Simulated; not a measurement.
**TiO2: stress in a strained cell**

Aim: deform TiO2 (equal xy, yz and zx engineering shear strains of -2 %) and compute stress, forces and field gradients with LAPW, PAW and all-electron datasets made for the crystal.

Program: an electronic-structure code. Level of theory: DFT LDA, scalar-relativistic. These are calculated values, not measurements.

## (1) The structure to begin with

Symmetry: I4_1/amd, No. 141, tetragonal system. Conventional cell: a = 3.785 Å, b = 3.785 Å, c = 9.514 Å, α = 90.00°, β = 90.00°, γ = 90.00°. Ti (site symmetry -4m2) has 6 O at 1.94 to 1.97 Å as nearest neighbours. Around O (site symmetry 2mm) lie 3 Ti at 1.94 to 1.97 Å.

Coordinates:

```
CELL_PARAMETERS angstrom
-1.89250 1.89250 4.75700
1.89250 -1.89250 4.75700
1.89250 1.89250 -4.75700
ATOMIC_POSITIONS crystal
Ti 0.00000 0.00000 0.00000
Ti 0.75000 0.25000 0.50000
O 0.20660 0.20660 0.00000
O 0.95660 0.45660 0.50000
O 0.54340 0.04340 0.50000
O 0.79340 0.79340 0.00000
```

Atoms are numbered in the order of the input: Ti1, Ti2, O3, O4, O5, O6.

## (2) After the deformation

Space group I4_1/amd before, C2/c after.

## (3) LAPW, all electrons

input.yaml reads:

```yaml
crystal:
  lattice:
    - [-1.958995, 1.863855, 4.757]
    - [1.863855, -1.958995, 4.757]
    - [1.921145, 1.921145, -4.79485]
  atoms:
    - { symbol: Ti, position: [0.0, 0.0, 0.0] }
    - { symbol: Ti, position: [0.75, 0.25, 0.5] }
    - { symbol: O, position: [0.2066, 0.2066, 0.0] }
    - { symbol: O, position: [0.9566, 0.4566, 0.5] }
    - { symbol: O, position: [0.5434, 0.0434, 0.5] }
    - { symbol: O, position: [0.7934, 0.7934, 0.0] }
kpoints:
  mp_grid: { grid: [13, 13, 13] }
  band_path:
    path:
      - [0.0, 0.0, 0.0]
      - [-0.5, -0.5, 0.5]
      - [-0.9295842692, -0.0704157308, 0.5]
      - [-0.0704157308, 0.0704157308, -0.5]
      - [0.0, 0.0, -0.5]
      - [0.0, 0.0, 0.0]
      - [-0.5, 0.5, 0.0]
      - [-0.5, 0.0, 0.0]
      - [0.0, 0.0, 0.0]
    npoints: 5
scf:
  occupations: { method: fermi_dirac, width: 0.08 }
hamiltonian:
  xc: lda
  pseudopotentials: { kind: all_electron, lapw: { basis_error: 0.001 } }
output:
  forces: true
  stress: true
  eigenvalues: true
```

The run is started by

```
dft run input.yaml --threads 2 --pin off --max-ram 8192MiB --backend cpu --events-out ev --progress --plain --runs-dir out
```

Output:

```text
LAPW: plane waves up to 10.461 Å⁻¹, error target 1.0e-3 eV per atom; small_component_spin mean_spin; O in spheres of 0.898 Å, 8 of its electrons in bands, Dirac shells []; Ti in spheres of 1.031 Å, 20 of its electrons in bands, Dirac shells []
Engine: dft
Pseudopotentials: kind: all_electron
Pseudopotential: Ti, LAPW, valence charge 20, Koelling and Harmon's equation, gaussian nucleus
Pseudopotential: O, LAPW, valence charge 8, Koelling and Harmon's equation, gaussian nucleus
Functional definition: SPW92
  exchange = slater_x
  correlation = pw_c
Crystal: 6 atoms, lattice volume = 68.129 Å³
Basis set: ecut = 416.91464499918953 eV, 1305 PW (Γ), FFT grids on a1+a3, a2+a3, −a1−a2−a3, exchange–correlation at level 2
Bands: 44, of which v1, the nominal top of the filled ones, is band 36 counted from 1 (35 counted from 0)
Symmetry: 4 space group operations
Space group: C2/c (ITA 15), of the structure as read, at distance tolerance 4.1e-5 Å
k-points: 595 of 2197
Non-local potential: Ti, projectors of the file, none
Non-local potential: O, projectors of the file, none
Initial density: superposition of atomic densities (chi_scale 0.1, normalization cell, long waves kept (reshape's long-wave potential 0.00 eV rms))
Initial wavefunctions: plane waves of lowest kinetic energy (no species holds an atomic orbital)
Functional: x = slater, c = lda
iter 1 solved again at ethr=2.67e-2 eV; its pass at ethr=1.00e-1 eV (dr2=1.92e1 eV) is discarded
SCF iter   1: F=—  HF=-54531.264726 eV  |F-HF|=—  |Δ(HF+E_count)|=         —  Δρ=1.63e-1  dr2=1.92e1  ethr=2.67e-2  ⟨swp⟩=2.0  Hψ=172057  notcnv=0
preconditioner: auto → Resta (q_TF=auto, 2.754 Å⁻¹)  ε∞=3.3  [insulator: Δε(μ)=6.171 eV  Ē_g=19.572 eV  σ=0.080 eV  W_gap=1.00  n_scr=32 (ndim 8)  ℏωp=29.8 eV  f_vac=0.045  D(μ)=0.00/eV (n_scr^D=0)  ε∞_Penn≈3.3]
SCF iter   2: F=—  HF=-54526.003501 eV  |F-HF|=—  |Δ(HF+E_count)|=    5.26e0  Δρ=1.14e-1  dr2=1.06e1  ethr=2.67e-2  ⟨swp⟩=3.0  Hψ=84394  notcnv=0
preconditioner: auto → Kerker (q_TF=auto, 2.754 Å⁻¹)  [metal: Δε(μ)=0.067 eV  Ē_g=8.651 eV  σ=0.080 eV  W_gap=0.20  n_scr=32 (ndim 8)  ℏωp=25.4 eV  f_vac=0.094  D(μ)=0.33/eV (n_scr^D=0)]
SCF iter   3: F=—  HF=-54522.639635 eV  |F-HF|=—  |Δ(HF+E_count)|=    3.36e0  Δρ=5.82e-2  dr2=2.57e0  ethr=1.47e-2  ⟨swp⟩=3.0  Hψ=80057  notcnv=0
iter 4 solved again at ethr=3.48e-4 eV; its pass at ethr=3.57e-3 eV (dr2=2.51e-1 eV) is discarded
SCF iter   4: F=—  HF=-54521.955918 eV  |F-HF|=—  |Δ(HF+E_count)|=   6.84e-1  Δρ=1.67e-2  dr2=2.50e-1  ethr=3.48e-4  ⟨swp⟩=2.0  Hψ=138107  notcnv=0
SCF iter   5: F=—  HF=-54522.009870 eV  |F-HF|=—  |Δ(HF+E_count)|=         —  Δρ=1.78e-2  dr2=2.93e-1  ethr=3.48e-4  ⟨swp⟩=2.0  Hψ=85085  notcnv=0
the basis was enlarged: its passes take 39.8 MiB over the memory plan, 2 of 2 planned eigensolver slots
SCF iter   6: F=—  HF=-54521.911148 eV  |F-HF|=—  |Δ(HF+E_count)|=   9.87e-2  Δρ=6.22e-3  dr2=4.23e-2  ethr=3.48e-4  ⟨swp⟩=2.0  Hψ=79988  notcnv=0
SCF iter   7: F=—  HF=-54521.901080 eV  |F-HF|=—  |Δ(HF+E_count)|=   1.01e-2  Δρ=2.47e-3  dr2=7.39e-3  ethr=5.88e-5  ⟨swp⟩=2.0  Hψ=80325  notcnv=0
SCF iter   8: F=—  HF=-54521.899596 eV  |F-HF|=—  |Δ(HF+E_count)|=   1.48e-3  Δρ=9.15e-4  dr2=9.14e-4  ethr=1.03e-5  ⟨swp⟩=2.0  Hψ=80325  notcnv=0
SCF iter   9: F=—  HF=-54521.899391 eV  |F-HF|=—  |Δ(HF+E_count)|=   2.05e-4  Δρ=3.90e-4  dr2=1.43e-4  ethr=1.27e-6  ⟨swp⟩=2.0  Hψ=80335  notcnv=0
SCF iter  10: F=—  HF=-54521.899344 eV  |F-HF|=—  |Δ(HF+E_count)|=   4.68e-5  Δρ=6.40e-5  dr2=3.73e-6  ethr=1.99e-7  ⟨swp⟩=2.0  Hψ=80340  notcnv=0
SCF iter  11: F=-54521.899343 eV  HF=-54521.899343 eV  |F-HF|=2.91e-8  |Δ(HF+E_count)|=   9.10e-7  Δρ=9.16e-6  dr2=5.71e-8  ethr=5.18e-9  ⟨swp⟩=2.0  Hψ=80326  notcnv=0
SCF 1 converged in 11 iterations: F = -54521.899343 eV  dr2 = 5.71e-8
NSCF: frozen V_eff on 41 k-points
SCF converged after 11 iterations
Free energy (F): -54521.899343 eV
Harris-Foulkes:  -54521.899343 eV  (|F-HF|=2.91e-8)
Internal energy: -54521.899343 eV  (E = F + TS)
E sigma→0 (E₀):  -54521.899343 eV
Entropy (-TS):   -0.000000 eV (-0.000 meV/atom)
Fermi energy:    8.309033 eV
--- Per-component energies (eV) ---
  E_band       = -11651.072462
  E_kinetic    = 54908.815973
  E_xc         = -3074.169297
  E_electrostatic = -106356.546019  (all electrons and nuclei)
  E_smearing   = -0.000000  (= −TS)
  E_closure    = 0.000000  (closes the sum)
  E_atoms      = -54464.972173  (free atoms, spherical and without spin; not in F)
  Σ components = -54521.899343   (vs F -54521.899343, Δ=0.00e0)
  Basis errors (estimates in eV, not in F): energy 4.3e-4 per atom: plane waves 3.9e-4 (2.4e-4 summed), levels above the bands 2.2e-26, relativity 1.1e-8, radial functions 3.8e-5, core shells 8.2e-13; eigenvalues (radial functions only) 2.7e-6; not estimated: angular momenta, meshes, grids; target (lapw.basis_error) 1.0e-3; muffin-tin radii O 0.898 Å, Ti 1.031 Å
--- Forces (eV/Å), atoms counted from 1 ---
  atom   1  Ti     0.05539689    -0.05539689    -0.00000000
  atom   2  Ti    -0.05539689     0.05539689     0.00000000
  atom   3  O     -0.03442612     0.16953468     0.10685591
  atom   4  O      0.16953468    -0.03442612     0.10685591
  atom   5  O      0.03442612    -0.16953468    -0.10685591
  atom   6  O     -0.16953468     0.03442612    -0.10685591
  max |Σ_I F_I| component: 3.47e-17 eV/Å
--- Stress (GPa, compression-positive) ---
       -6.840491       1.214534       2.016983
        1.214534      -6.840491       2.016983
        2.016983       2.016983      -3.424849
  P = ⅓ Tr σ = -5.7019 GPa (-57.019 kbar)
--- Band table (eV; the first three rows and the last of 595) ---
  k-point 0: bands = ["-522.1208", "-522.1208", "-492.8438", "-492.8438", "-492.8438", "-492.8438", "-430.5285", "-430.5285", "-430.5269", "-430.5269", "-430.5247", "-430.5247", "-48.5007", "-48.4347", "-25.3309", "-25.0664", "-25.0636", "-24.9907", "-24.9867", "-24.9053", "-10.1957", "-9.1070", "-8.9566", "-8.5911", "3.1688", "3.2660", "3.2675", "3.7540", "4.9954", "5.1054", "5.1176", "6.3752", "6.4525", "6.5341", "6.6486", "6.8054", "9.2341", "10.0087", "11.1951", "11.2145", "11.2400", "11.2628", "12.3112", "12.5902"]
  k-point 1: bands = ["-522.1208", "-522.1208", "-492.8438", "-492.8438", "-492.8438", "-492.8438", "-430.5285", "-430.5285", "-430.5269", "-430.5269", "-430.5247", "-430.5247", "-48.4994", "-48.4354", "-25.3300", "-25.0788", "-25.0673", "-24.9969", "-24.9868", "-24.9023", "-10.1361", "-9.0714", "-8.9321", "-8.5757", "3.1371", "3.1540", "3.2084", "3.7502", "4.9973", "5.0832", "5.1763", "6.2988", "6.3111", "6.4540", "6.4852", "6.7650", "9.5174", "10.0484", "10.9215", "11.0631", "11.1513", "11.2246", "12.6393", "12.7431"]
  k-point 2: bands = ["-522.1208", "-522.1208", "-492.8438", "-492.8438", "-492.8438", "-492.8438", "-430.5285", "-430.5285", "-430.5269", "-430.5269", "-430.5247", "-430.5247", "-48.4959", "-48.4375", "-25.3275", "-25.1105", "-25.0771", "-25.0140", "-24.9863", "-24.8974", "-9.9656", "-8.9752", "-8.8617", "-8.5335", "2.8553", "3.0522", "3.1157", "3.7732", "4.7088", "5.1769", "5.2856", "5.8125", "5.9669", "6.0086", "6.4998", "6.9013", "10.1005", "10.1027", "10.5098", "10.8852", "10.9864", "11.2414", "12.8970", "13.3048"]
  k-point 594: bands = ["-522.1208", "-522.1208", "-492.8438", "-492.8438", "-492.8438", "-492.8438", "-430.5285", "-430.5285", "-430.5269", "-430.5269", "-430.5247", "-430.5247", "-48.4683", "-48.4670", "-25.1454", "-25.1254", "-25.0904", "-25.0733", "-24.9634", "-24.9619", "-9.5629", "-9.5279", "-8.8852", "-8.8639", "3.1819", "3.3576", "3.4825", "3.5220", "4.9654", "5.0535", "5.7698", "5.8430", "5.9841", "6.0391", "6.9814", "7.0119", "9.6460", "9.7410", "10.8748", "10.9500", "11.2383", "11.5338", "12.2746", "12.4763"]
```

Run time: 3.5 min. Hardware: 2 threads of Intel Xeon 6975P-C (Granite Rapids), shared host; peak memory 4.9 GiB.

In short: pressure -5.70 GPa; gap 2.05 eV, indirect from Γ–Y to Γ; largest force 0.203 eV/Å.

## (4) PAW on the default files

input.yaml reads:

```yaml
crystal:
  lattice:
    - [-1.958995, 1.863855, 4.757]
    - [1.863855, -1.958995, 4.757]
    - [1.921145, 1.921145, -4.79485]
  atoms:
    - { symbol: Ti, position: [0.0, 0.0, 0.0] }
    - { symbol: Ti, position: [0.75, 0.25, 0.5] }
    - { symbol: O, position: [0.2066, 0.2066, 0.0] }
    - { symbol: O, position: [0.9566, 0.4566, 0.5] }
    - { symbol: O, position: [0.5434, 0.0434, 0.5] }
    - { symbol: O, position: [0.7934, 0.7934, 0.0] }
kpoints:
  mp_grid: { grid: [13, 13, 13] }
scf:
  occupations: { method: fermi_dirac, width: 0.08 }
hamiltonian:
  xc: lda
  pseudopotentials: { kind: paw }
output:
  forces: true
  stress: true
  eigenvalues: true
  efg: { contact_densities: true }
```

The run is started by

```
dft run input.yaml --threads 2 --pin off --max-ram 8192MiB --backend cpu --events-out ev --progress --plain --runs-dir out
```

Output:

```text
basis.fft_grid_basis auto: the FFT boxes are laid along the combinations [[1, 0, 1], [0, 1, 1], [-1, -1, -1]] of the cell's own vectors, 3.785, 3.785 and 5.379 Å long. The dense box has 27×27×36 points. Along the cell's own vectors, as sized, it would have 40×40×40, 2.44 times as many. Of the 4 symmetry operations that the crystal satisfies within crystal.symmetry.tolerance (time reversal apart; of a slab, those that keep its plane) the dense box along the cell's own vectors carries 4, and the one as laid loses 2 of those. basis.fft_grid_basis: typed keeps the cell's own vectors: state it where this run's energies or levels are differenced outside the engine with another run's, or held beside a run that keeps those vectors.
[... 1 set-up line as earlier in the session ...]
Pseudopotentials: kind: paw
Pseudopotential: Ti, paw, valence charge 12, recommended cutoff 420 eV (normal)
Pseudopotential: O, paw, valence charge 6, recommended cutoff 420 eV (normal)
[... 3 set-up lines as earlier in the session ...]
Crystal: 6 atoms, lattice volume = 68.129 Å³
Basis set: ecut = 420 eV, 1313 PW (Γ), FFT grids on a1+a3, a2+a3, −a1−a2−a3
Bands: 30, of which v1, the nominal top of the filled ones, is band 24 counted from 1 (23 counted from 0)
[... 2 set-up lines as earlier in the session ...]
k-points: 595 of 2197
Non-local potential: Ti, projectors of the file, l = 0: 3, l = 1: 2, l = 2: 3, l = 3: 1
Non-local potential: O, projectors of the file, l = 0: 2, l = 1: 2, l = 2: 1
PAW form: soft (Blöchl's): semilocal exchange-correlation on the pseudo side does not see the compensation charge
PAW frozen core: Ti, regenerated for the run's functional, and the local potential with it (the file was generated under x = pbe(κ = 0.804, μ = 0.2195149727645171), c = pbe(β = 0.06672455060314922))
PAW frozen core: O, regenerated for the run's functional, and the local potential with it (the file was generated under x = pbe(κ = 0.804, μ = 0.2195149727645171), c = pbe(β = 0.06672455060314922))
PAW one-centre angular grid: Ti, 590 points (default); XC on 64 Gauss nodes
PAW one-centre angular grid: O, 110 points (default); XC on 64 Gauss nodes
Initial density: superposition of atomic densities (neutral atoms: chi_scale 0, normalization atom), corrected by the library's trained network
Initial wavefunctions: pseudopotential atomic-orbital guess
[... 1 set-up line as earlier in the session ...]
SCF iter   1: F=—  HF=-7130.450163 eV  |F-HF|=—  |Δ(HF+E_count)|=         —  Δρ=1.95e-2  dr2=2.32e-1  ethr=1.77e-3  ⟨swp⟩=4.7  Hψ=72162  notcnv=0
preconditioner: auto → Resta (q_TF=auto, 2.574 Å⁻¹)  ε∞=8.3  [insulator: Δε(μ)=1.846 eV  Ē_g=9.430 eV  σ=0.080 eV  W_gap=1.00  n_scr=18 (ndim 8)  ℏωp=25.4 eV  f_vac=0.103  D(μ)=0.00/eV (n_scr^D=0)  ε∞_Penn≈8.3]
SCF iter   2: F=—  HF=-7130.409912 eV  |F-HF|=—  |Δ(HF+E_count)|=   4.03e-2  Δρ=9.71e-3  dr2=4.93e-2  ethr=4.83e-4  ⟨swp⟩=2.0  Hψ=33130  notcnv=0  defer=25
SCF iter   3: F=—  HF=-7130.400505 eV  |F-HF|=—  |Δ(HF+E_count)|=   9.41e-3  Δρ=3.41e-3  dr2=5.97e-3  ethr=1.03e-4  ⟨swp⟩=2.0  Hψ=28455  notcnv=0  defer=25
SCF iter   4: F=—  HF=-7130.399012 eV  |F-HF|=—  |Δ(HF+E_count)|=   1.49e-3  Δρ=8.05e-4  dr2=4.50e-4  ethr=1.24e-5  ⟨swp⟩=2.7  Hψ=33623  notcnv=0  defer=25
SCF iter   5: F=—  HF=-7130.398962 eV  |F-HF|=—  |Δ(HF+E_count)|=   5.04e-5  Δρ=1.92e-4  dr2=3.52e-5  ethr=9.38e-7  ⟨swp⟩=2.5  Hψ=26200  notcnv=0  defer=25
SCF iter   6: F=—  HF=-7130.398964 eV  |F-HF|=—  |Δ(HF+E_count)|=   2.55e-6  Δρ=1.15e-4  dr2=7.78e-6  ethr=7.34e-8  ⟨swp⟩=2.7  Hψ=34921  notcnv=0  defer=25
SCF iter   7: F=—  HF=-7130.398962 eV  |F-HF|=—  |Δ(HF+E_count)|=   1.73e-6  Δρ=2.06e-5  dr2=2.32e-7  ethr=1.62e-8  ⟨swp⟩=3.0  Hψ=35168  notcnv=0  defer=25
SCF iter   8: F=-7130.398962 eV  HF=-7130.398962 eV  |F-HF|=1.07e-9  |Δ(HF+E_count)|=   2.04e-8  Δρ=2.71e-6  dr2=6.86e-9  ethr=2.08e-10  ⟨swp⟩=5.1  Hψ=69916  notcnv=0
SCF 1 converged in 8 iterations: F = -7130.398962 eV  dr2 = 6.86e-9
SCF converged after 8 iterations
Free energy (F): -7130.398962 eV
Harris-Foulkes:  -7130.398962 eV  (|F-HF|=1.07e-9)
Internal energy: -7130.398962 eV  (E = F + TS)
E sigma→0 (E₀):  -7130.398962 eV
Entropy (-TS):   -0.000000 eV (-0.000 meV/atom)
Fermi energy:    8.058118 eV
--- Per-component energies (eV) ---
  E_band       = -465.666547
  E_kinetic    = 1241.685335
  E_local      = -3587.006773  (includes V_loc(G=0)·N_el)
  E_nonlocal   = 211.864933
  E_hartree    = 1383.911813
  E_xc         = -484.967365
  E_vxc        = -618.359212  (∫ρ·V_xc dr)
  E_paw        = -2580.934592  (= ΣΔE_a)
  E_vpaw       = -481.686498  (= ΣTr[D̂ρ^β])
  E_aug_tail   = 0.010311  (compensation charges beyond the density's cutoff)
  E_ewald      = -3316.002209
  E_core_change = 1.039587  (= ΣΔE_core)
  E_smearing   = -0.000000  (= −TS)
  E_closure    = 0.000000  (closes the sum)
  Σ components = -7130.398962   (vs F -7130.398962, Δ=0.00e0)
--- Forces (eV/Å), atoms counted from 1 ---
  atom   1  Ti     0.05396901    -0.05396901    -0.00000000
  atom   2  Ti    -0.05396901     0.05396901     0.00000000
  atom   3  O     -0.03457758     0.17039233     0.10000608
  atom   4  O      0.17039233    -0.03457758     0.10000608
  atom   5  O      0.03457758    -0.17039233    -0.10000608
  atom   6  O     -0.17039233     0.03457758    -0.10000608
  max |Σ_I F_I| component: 2.78e-17 eV/Å
--- Stress (GPa, compression-positive) ---
       -7.068415       1.220996       2.015078
        1.220996      -7.068415       2.015078
        2.015078       2.015078      -3.640377
  P = ⅓ Tr σ = -5.9257 GPa (-59.257 kbar)
--- PAW observables at the nuclei: V_zz in 10²¹ V/m², potentials from the cell's mean, atoms counted from 1 ---
  atom   1  Ti V_zz =    +0.663962   η = 0.0878   by run symmetry: allowed
            electrostatic potential = -2525.587199 V   contact ρ = 56426.621298 e/Å³
  atom   2  Ti V_zz =    +0.663962   η = 0.0878   by run symmetry: allowed
            electrostatic potential = -2525.587199 V   contact ρ = 56426.621298 e/Å³
  atom   3  O  V_zz =    +1.598719   η = 0.1695   by run symmetry: allowed
            electrostatic potential = -622.864881 V   contact ρ = 2125.152136 e/Å³
  atom   4  O  V_zz =    +1.598719   η = 0.1695   by run symmetry: allowed
            electrostatic potential = -622.864881 V   contact ρ = 2125.152136 e/Å³
  atom   5  O  V_zz =    +1.598719   η = 0.1695   by run symmetry: allowed
            electrostatic potential = -622.864881 V   contact ρ = 2125.152136 e/Å³
  atom   6  O  V_zz =    +1.598719   η = 0.1695   by run symmetry: allowed
            electrostatic potential = -622.864881 V   contact ρ = 2125.152136 e/Å³
--- Band table (eV; the first three rows and the last of 595) ---
  k-point 0: bands = ["-48.7618", "-48.6957", "-25.5868", "-25.3227", "-25.3197", "-25.2469", "-25.2430", "-25.1615", "-10.4490", "-9.3572", "-9.2068", "-8.8406", "2.9195", "3.0156", "3.0170", "3.5028", "4.7441", "4.8527", "4.8666", "6.1241", "6.1994", "6.2818", "6.3981", "6.5545", "8.9854", "9.7567", "10.9412", "10.9584", "10.9862", "11.0065"]
  k-point 1: bands = ["-48.7606", "-48.6964", "-25.5859", "-25.3351", "-25.3233", "-25.2530", "-25.2431", "-25.1585", "-10.3893", "-9.3216", "-9.1824", "-8.8253", "2.8867", "2.9046", "2.9579", "3.4989", "4.7463", "4.8320", "4.9236", "6.0464", "6.0589", "6.2029", "6.2344", "6.5140", "9.2679", "9.7961", "10.6687", "10.8081", "10.8975", "10.9686"]
  k-point 2: bands = ["-48.7571", "-48.6985", "-25.5834", "-25.3668", "-25.3330", "-25.2699", "-25.2425", "-25.1534", "-10.2186", "-9.2254", "-9.1122", "-8.7834", "2.6052", "2.8014", "2.8661", "3.5221", "4.4582", "4.9249", "5.0337", "5.5620", "5.7148", "5.7570", "6.2487", "6.6500", "9.8476", "9.8516", "10.2583", "10.6313", "10.7325", "10.9859"]
  k-point 594: bands = ["-48.7294", "-48.7281", "-25.4015", "-25.3815", "-25.3465", "-25.3294", "-25.2196", "-25.2181", "-9.8149", "-9.7800", "-9.1348", "-9.1135", "2.9317", "3.1074", "3.2315", "3.2710", "4.7148", "4.8030", "5.5177", "5.5910", "5.7327", "5.7874", "6.7286", "6.7590", "9.3956", "9.4903", "10.6174", "10.6922", "10.9861", "11.2809"]
```

Run time: 17 s. Hardware: 2 threads of Intel Xeon 6975P-C (Granite Rapids), shared host; peak memory 1.1 GiB.

This run gives: pressure -5.93 GPa; gap on the k mesh 2.06 eV (an odd mesh misses the zone boundary); largest force 0.201 eV/Å; Vzz Ti1 0.66 (η = 0.09), O3 1.60 (η = 0.17) (10²¹ V/m²).

(Part 1 of 2 ends here.)
